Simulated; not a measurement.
# C4H11BO: one molecule under many settings, part 2 of 2

Gaussian basis; the settings change from run to run. The steps go on from the part before.

### Step 7. r2SCAN0/cc-pVDZ

Set apart from the defaults: atoms shaken by 0.08 Å, a point charge of 0.50 e beside it, D3(BJ) with three-body dispersion.

in.yaml reads:

```yaml
crystal:
  periodic: [false, false, false]
  atoms:
    - {symbol: B, position_ang: [-0.843991, -2.044248, 0.086055]}
    - {symbol: O, position_ang: [-0.317874, -0.967137, 0.715975]}
    - {symbol: C, position_ang: [0.040230, 0.222945, 0.107915]}
    - {symbol: C, position_ang: [-0.081443, 0.181779, -1.348812]}
    - {symbol: C, position_ang: [1.421983, 0.502443, 0.650797]}
    - {symbol: C, position_ang: [-0.810391, 1.221663, 0.765936]}
    - {symbol: H, position_ang: [-0.882165, -3.184723, 0.894347]}
    - {symbol: H, position_ang: [-0.751588, -2.264267, -1.133122]}
    - {symbol: H, position_ang: [-1.024834, -0.053590, -1.581685]}
    - {symbol: H, position_ang: [0.229143, 1.271269, -1.763501]}
    - {symbol: H, position_ang: [0.564828, -0.678814, -1.779844]}
    - {symbol: H, position_ang: [1.863381, 1.461256, 0.323794]}
    - {symbol: H, position_ang: [1.527128, 0.389185, 1.689325]}
    - {symbol: H, position_ang: [2.144739, -0.305532, 0.372216]}
    - {symbol: H, position_ang: [-0.835872, 1.111984, 1.768325]}
    - {symbol: H, position_ang: [-1.822260, 0.954112, 0.379589]}
    - {symbol: H, position_ang: [-0.652710, 2.261892, 0.266158]}
basis:
  gaussian: {orbitals: cc-pVDZ, point_charges: [{charge: 0.50, position_ang: [4.749, -0.129, -0.235]}]}
hamiltonian: {xc: {name: r2SCAN0}, dispersion: d3bjatm}
output: {forces: true}
```

The run is started by

```sh
$ dft run in.yaml --threads 4 --pin off --events-out ev --progress --plain --max-ram 11315MiB
```

Output:

```text
Functional definition: r2SCAN0
  name "r2SCAN0"
  cite "Bursch, Neugebauer, Ehlert & Grimme, J. Chem. Phys. 156, 134105 (2022) doi:10.1063/5.0086040"
  cite "Furness, Kaplan, Ning, Perdew & Sun, J. Phys. Chem. Lett. 11, 8208 (2020) doi:10.1021/acs.jpclett.0c02405"
  cite "Furness, Kaplan, Ning, Perdew & Sun, J. Phys. Chem. Lett. 11, 9248 (2020) doi:10.1021/acs.jpclett.0c03077"
  parent r2scan
  parameter a = 0.25
  parameter k0 = 0.174
  parameter k1 = 0.065
  parameter a1 = 4.9479
  exchange = (1 - a)*r2scan_x(k0 = k0, k1 = k1, a1 = a1) + a*exact_x
  correlation = r2scan_c
1254 factors; integrals over basis functions are off by at most 9.9e-4 eV
mean field evaluation 1: about -7036.9623 eV, gradient 5.9e1 eV
mean field evaluation 2: about -7032.9804 eV, gradient 7.3e1 eV
mean field evaluation 4: about -7045.0682 eV, gradient 2.5e0 eV
mean field evaluation 8: about -7045.4676 eV, gradient 3.7e-1 eV
mean field evaluation 16: about -7045.4679 eV, gradient 4.7e-5 eV
mean field -7045.46793944 eV, -258.9161711847 hartree, gradient 4.7e-5 eV, S^2 0.000000; 0 other end points of the search recorded, 0 dependent functions left out
the calculation of the forces begins
reference -7045.46794858 eV, -258.9161715205 hartree; 24, 24 occupied and 115, 115 virtual orbitals, 1254 factors
Total energy: -7045.58916995 eV, -258.9206263239 hartree
Atom 0 at    -0.843991    -2.044248     0.086055 Å, force     2.044323    -3.102719     1.376969 eV/Å
Atom 1 at    -0.317874    -0.967137     0.715975 Å, force    -1.355897    -2.546875     0.094157 eV/Å
Atom 2 at     0.040230     0.222945     0.107915 Å, force     1.916955     0.798287     1.662982 eV/Å
Atom 3 at    -0.081443     0.181779    -1.348812 Å, force     5.614640     2.091185    -1.463430 eV/Å
Atom 4 at     1.421983     0.502443     0.650797 Å, force     2.346610    -0.753824    -2.116911 eV/Å
Atom 5 at    -0.810391     1.221663     0.765936 Å, force    -2.629630     2.609245    -5.823137 eV/Å
Atom 6 at    -0.882165    -3.184723     0.894347 Å, force    -0.536485     2.482670    -1.498190 eV/Å
Atom 7 at    -0.751588    -2.264267    -1.133122 Å, force    -0.759821     0.521176     0.800646 eV/Å
Atom 8 at    -1.024834    -0.053590    -1.581685 Å, force    -4.135263    -0.628316    -1.380590 eV/Å
Atom 9 at     0.229143     1.271269    -1.763501 Å, force    -0.716113    -2.737156     0.597969 eV/Å
Atom 10 at     0.564828    -0.678814    -1.779844 Å, force    -0.728012     1.716684     0.463278 eV/Å
Atom 11 at     1.863381     1.461256     0.323794 Å, force    -0.368357    -0.177902     0.105920 eV/Å
Atom 12 at     1.527128     0.389185     1.689325 Å, force    -0.660379     0.384567     1.949185 eV/Å
Atom 13 at     2.144739    -0.305532     0.372216 Å, force    -0.315278     0.267189    -0.630749 eV/Å
Atom 14 at    -0.835872     1.111984     1.768325 Å, force     0.264321     0.209891     3.694894 eV/Å
Atom 15 at    -1.822260     0.954112     0.379589 Å, force     0.045152     0.345080     0.541737 eV/Å
Atom 16 at    -0.652710     2.261892     0.266158 Å, force     0.021229    -1.474601     1.614045 eV/Å
Dipole moment:    -0.155986     0.391423    -0.162150 e Å
```

It took 4 s on 4 threads of Arm Neoverse V2, shared host; peak memory 0.35 GiB.

Largest force 6.902 eV/Å, dipole 2.17 D.

### Step 8. SPW92/6-31G*

in.yaml reads:

```yaml
crystal:
  periodic: [false, false, false]
  atoms:
    - {symbol: B, position_ang: [-0.720823, -2.182194, 0.098995]}
    - {symbol: O, position_ang: [-0.324264, -1.065522, 0.717123]}
    - {symbol: C, position_ang: [0.067646, 0.191341, 0.132064]}
    - {symbol: C, position_ang: [-0.027401, 0.200500, -1.381828]}
    - {symbol: C, position_ang: [1.500565, 0.426313, 0.581487]}
    - {symbol: C, position_ang: [-0.862955, 1.231560, 0.733955]}
    - {symbol: H, position_ang: [-0.994306, -3.104931, 0.813843]}
    - {symbol: H, position_ang: [-0.803116, -2.270056, -1.094534]}
    - {symbol: H, position_ang: [-1.047222, 0.011826, -1.722174]}
    - {symbol: H, position_ang: [0.277006, 1.183266, -1.747618]}
    - {symbol: H, position_ang: [0.627477, -0.547557, -1.831997]}
    - {symbol: H, position_ang: [1.850542, 1.405960, 0.249669]}
    - {symbol: H, position_ang: [1.566275, 0.382180, 1.669906]}
    - {symbol: H, position_ang: [2.162004, -0.336286, 0.164652]}
    - {symbol: H, position_ang: [-0.816215, 1.193583, 1.823573]}
    - {symbol: H, position_ang: [-1.894232, 1.045782, 0.426278]}
    - {symbol: H, position_ang: [-0.579880, 2.234031, 0.406605]}
basis:
  gaussian: {orbitals: "6-31G*"}
hamiltonian: {xc: {name: SPW92}}
output: {forces: true}
```

The command is unchanged.

Output:

```text
Functional definition: SPW92
  name "SPW92"
  cite "Dirac, Proc. Camb. Phil. Soc. 26, 376 (1930) doi:10.1017/S0305004100016108"
  cite "Slater, Phys. Rev. 81, 385 (1951) doi:10.1103/PhysRev.81.385"
  cite "Perdew & Wang, Phys. Rev. B 45, 13244 (1992) doi:10.1103/PhysRevB.45.13244"
  exchange = slater_x
  correlation = pw_c
1436 factors; their error is unknown
mean field evaluation 1: about -6974.2968 eV, gradient 7.7e1 eV
mean field evaluation 2: about -6949.4564 eV, gradient 1.3e2 eV
mean field evaluation 4: about -6987.9487 eV, gradient 7.2e0 eV
mean field evaluation 8: about -6988.0658 eV, gradient 2.7e-1 eV
mean field evaluation 16: about -6987.9693 eV, gradient 2.3e-4 eV
mean field -6987.96931547 eV, -256.8031357278 hartree, gradient 2.2e-5 eV, S^2 0.000000; 0 other end points of the search recorded, 0 dependent functions left out
the calculation of the forces begins
reference -6987.96934188 eV, -256.8031366984 hartree; 24, 24 occupied and 88, 88 virtual orbitals, 1436 factors
Total energy: -6987.96934188 eV, -256.8031366984 hartree
Atom 0 at    -0.720823    -2.182194     0.098995 Å, force     0.071113     0.216481     0.049474 eV/Å
Atom 1 at    -0.324264    -1.065522     0.717123 Å, force     0.057969     0.153504     0.059470 eV/Å
Atom 2 at     0.067646     0.191341     0.132064 Å, force    -0.000424     0.020917    -0.107451 eV/Å
Atom 3 at    -0.027401     0.200500    -1.381828 Å, force     0.031673    -0.022768     0.603360 eV/Å
Atom 4 at     1.500565     0.426313     0.581487 Å, force    -0.540789    -0.112405    -0.147441 eV/Å
Atom 5 at    -0.862955     1.231560     0.733955 Å, force     0.339234    -0.411309    -0.204557 eV/Å
Atom 6 at    -0.994306    -3.104931     0.813843 Å, force    -0.051720    -0.186725     0.212263 eV/Å
Atom 7 at    -0.803116    -2.270056    -1.094534 Å, force    -0.002599     0.038186    -0.336287 eV/Å
Atom 8 at    -1.047222     0.011826    -1.722174 Å, force    -0.433662    -0.100935    -0.129909 eV/Å
Atom 9 at     0.277006     1.183266    -1.747618 Å, force     0.125630     0.403881    -0.144233 eV/Å
Atom 10 at     0.627477    -0.547557    -1.831997 Å, force     0.268740    -0.337352    -0.176803 eV/Å
Atom 11 at     1.850542     1.405960     0.249669 Å, force     0.121540     0.395938    -0.138224 eV/Å
Atom 12 at     1.566275     0.382180     1.669906 Å, force     0.016516    -0.022561     0.455015 eV/Å
Atom 13 at     2.162004    -0.336286     0.164652 Å, force     0.258840    -0.316406    -0.176943 eV/Å
Atom 14 at    -0.816215     1.193583     1.823573 Å, force     0.025764    -0.026395     0.454425 eV/Å
Atom 15 at    -1.894232     1.045782     0.426278 Å, force    -0.416813    -0.085932    -0.133421 eV/Å
Atom 16 at    -0.579880     2.234031     0.406605 Å, force     0.128987     0.393880    -0.138737 eV/Å
Dipole moment:     0.132082     0.413960    -0.132115 e Å
```

Run time: 0.95 s. Hardware: 4 threads of Arm Neoverse V2, shared host.

Largest force 0.605 eV/Å, dipole 2.18 D.

### Step 9. wB97M-V/cc-pVTZ

This run has charge +1, multiplicity 2, restricted open-shell orbitals, high accuracy.

in.yaml: that of step 8 with these lines changed.

```diff
@@ -21,4 +21,6 @@
 basis:
-  gaussian: {orbitals: "6-31G*"}
-hamiltonian: {xc: {name: SPW92}}
-output: {forces: true}
+  gaussian: {orbitals: cc-pVTZ}
+total_charge: 1
+magnetization: {spin_polarized: false, initial_magnetization: 1}
+hamiltonian: {xc: {name: wB97M-V}}
+accuracy: high
```

Launched as before.

Output:

```text
Functional definition: wB97M-V
  name "wB97M-V"
  cite "Mardirossian & Head-Gordon, J. Chem. Phys. 144, 214110 (2016) doi:10.1063/1.4952647"
  cite "Becke, J. Chem. Phys. 107, 8554 (1997) doi:10.1063/1.475007"
  cite "Vydrov & Van Voorhis, J. Chem. Phys. 133, 244103 (2010) doi:10.1063/1.3521275"
  # Of w^i u^j: cxij and so on, Table III.
  parameter omega = 0.3/bohr
  parameter cx = 0.15
  parameter cx01 = 1.007
  parameter cx10 = 0.259
  parameter css00 = 0.443
  parameter css04 = -1.437
  parameter css10 = -4.535
  parameter css20 = -3.390
  parameter css43 = 4.278
  parameter cos00 = 1.000
  parameter cos10 = 1.358
  parameter cos20 = 2.924
  parameter cos21 = -8.812
  parameter cos60 = -1.390
  parameter cos61 = 9.142
  parameter b = 6.0
  parameter c = 0.01
  gx(w, u) = 1 - cx + cx01*u + cx10*w
  gss(w, u) = css00 + css04*u^4 + css10*w + css20*w^2 + css43*w^4*u^3
  gos(w, u) = cos00 + cos10*w + (cos20 + cos21*u)*w^2 + (cos60 + cos61*u)*w^6
  exchange = spin_sum(e_x_unif_sr(omega)*gx(b97_w, b97_u_x)) + cx*exact_x_sr(omega) + exact_x_lr(omega)
  correlation = spin_sum(e_c_pw_mod_same_spin*gss(b97_w, b97_u_same))
      + integral(e_c_pw_mod_opposite_spin*gos(b97_w_opposite, b97_u_opposite)) + vv10(b, c)
6193 factors; integrals over basis functions are off by at most 1.4e-8 eV
623 factors; integrals over basis functions are off by at most 2.6e-9 eV
mean field evaluation 1: about -7025.4906 eV, gradient 8.0e1 eV
mean field evaluation 2: about -7025.6446 eV, gradient 8.0e1 eV
mean field evaluation 4: about -7039.3257 eV, gradient 1.8e1 eV
mean field evaluation 8: about -7040.2386 eV, gradient 1.1e0 eV
mean field evaluation 16: about -7040.2562 eV, gradient 3.9e-2 eV
mean field evaluation 32: about -7040.2562 eV, gradient 2.1e-6 eV
mean field evaluation 64: about -7039.1096 eV, gradient 6.1e0 eV
mean field -7040.25623174 eV, -258.7246444595 hartree, gradient 3.1e-8 eV, S^2 0.750000; 6 other end points of the search recorded, 0 dependent functions left out
reference -7040.25623770 eV, -258.7246446786 hartree; 24, 23 occupied and 310, 311 virtual orbitals, 6193 factors
Total energy: -7040.25623770 eV, -258.7246446786 hartree
```

Run time: 5 min. Hardware: 4 threads of Arm Neoverse V2, shared host; peak memory 5.8 GiB.

### Step 10. r2SCAN50/pcseg-2

Set apart from the defaults: atoms shaken by 0.15 Å.

in.yaml reads:

```yaml
crystal:
  periodic: [false, false, false]
  atoms:
    - {symbol: B, position_ang: [-0.916528, -2.323522, 0.044447]}
    - {symbol: O, position_ang: [-0.476530, -1.163495, 0.771821]}
    - {symbol: C, position_ang: [0.060921, 0.178960, 0.137050]}
    - {symbol: C, position_ang: [-0.271215, 0.130286, -1.519338]}
    - {symbol: C, position_ang: [1.365491, 0.222825, 0.704687]}
    - {symbol: C, position_ang: [-0.801059, 0.939009, 0.806216]}
    - {symbol: H, position_ang: [-0.805058, -3.415931, 0.859766]}
    - {symbol: H, position_ang: [-0.699315, -2.425215, -0.961816]}
    - {symbol: H, position_ang: [-0.826599, 0.079023, -1.528233]}
    - {symbol: H, position_ang: [-0.022635, 1.574090, -1.866254]}
    - {symbol: H, position_ang: [0.431512, -0.847365, -1.858086]}
    - {symbol: H, position_ang: [1.637440, 1.662870, 0.229636]}
    - {symbol: H, position_ang: [1.556972, 0.267810, 1.728197]}
    - {symbol: H, position_ang: [2.075385, -0.506662, 0.163617]}
    - {symbol: H, position_ang: [-1.038584, 1.081838, 1.675340]}
    - {symbol: H, position_ang: [-2.105255, 0.871165, 0.412113]}
    - {symbol: H, position_ang: [-0.610488, 2.225004, 0.423568]}
basis:
  gaussian: {orbitals: pcseg-2}
hamiltonian: {xc: {name: r2SCAN50}}
```

The command is unchanged.

Output:

```text
Functional definition: r2SCAN50
  name "r2SCAN50"
  cite "Bursch, Neugebauer, Ehlert & Grimme, J. Chem. Phys. 156, 134105 (2022) doi:10.1063/5.0086040"
  cite "Furness, Kaplan, Ning, Perdew & Sun, J. Phys. Chem. Lett. 11, 8208 (2020) doi:10.1021/acs.jpclett.0c02405"
  cite "Furness, Kaplan, Ning, Perdew & Sun, J. Phys. Chem. Lett. 11, 9248 (2020) doi:10.1021/acs.jpclett.0c03077"
  parent r2scan
  parameter a = 0.5
  parameter k0 = 0.174
  parameter k1 = 0.065
  parameter a1 = 4.9479
  exchange = (1 - a)*r2scan_x(k0 = k0, k1 = k1, a1 = a1) + a*exact_x
  correlation = r2scan_c
1693 factors; their error is unknown
mean field evaluation 1: about -7007.2316 eV, gradient 7.9e1 eV
mean field evaluation 2: about -7001.7540 eV, gradient 9.2e1 eV
mean field evaluation 4: about -7022.0656 eV, gradient 5.9e0 eV
mean field evaluation 8: about -7022.1431 eV, gradient 1.2e-1 eV
mean field evaluation 16: about -7022.1636 eV, gradient 2.8e-4 eV
mean field -7022.16360967 eV, -258.0597528620 hartree, gradient 1.9e-5 eV, S^2 0.000000; 0 other end points of the search recorded, 0 dependent functions left out
reference -7022.16362208 eV, -258.0597533180 hartree; 24, 24 occupied and 310, 310 virtual orbitals, 1693 factors
Total energy: -7022.16362208 eV, -258.0597533180 hartree
```

Wall time 7.5 s (4 threads of Arm Neoverse V2, shared host); peak memory 0.8 GiB.

### Step 11. The runs in one table

```csv
level,charge,multiplicity,geometry,functions,energy (eV),time
revPBE0/pcseg-2,0,1,shaken,334,-7048.320,6 s
revPBE/pcseg-2,0,1,relaxed,334,-7052.160,4.3 s
B2PLYP/cc-pVDZ,0,1,relaxed,139,-7044.220,3 s
CAM-B3LYP/cc-pVDZ,0,1,relaxed,139,-7048.489,1.9 s
B2GP-PLYP/6-31G,0,1,shaken,76,-7032.601,11 s
r2SCAN0/cc-pVDZ,0,1,"shaken, point charge",139,-7045.589,4 s
SPW92/6-31G*,0,1,relaxed,112,-6987.969,0.95 s
wB97M-V/cc-pVTZ,1,2,relaxed,334,-7040.256,5 min
r2SCAN50/pcseg-2,0,1,shaken,334,-7022.164,7.5 s
```

### Step 12. Summary of results

What follows sums up all 2 parts.

| quantity | value |
| --- | --- |
| runs | 9 |
| quickest | SPW92/6-31G*, 0.95 s |
| slowest | wB97M-V/cc-pVTZ, 5 min |
| spread of total energies, same state and geometry | 64.2 eV |
| dipole, same state and geometry | 2.08 to 2.18 D |

wB97M-V/cc-pVTZ took 313 times as long as SPW92/6-31G*. The jobs differ in tasks and options as well as level. Total energies at one charge and spin differ by 64 eV between levels, so only differences within one level mean anything. At the PBE0-D4/def2-TZVP geometry and in the same state, the sound runs without point charges leave forces up to 0.67 eV/Å (revPBE/pcseg-2), against 13.9 eV/Å where the atoms were moved.
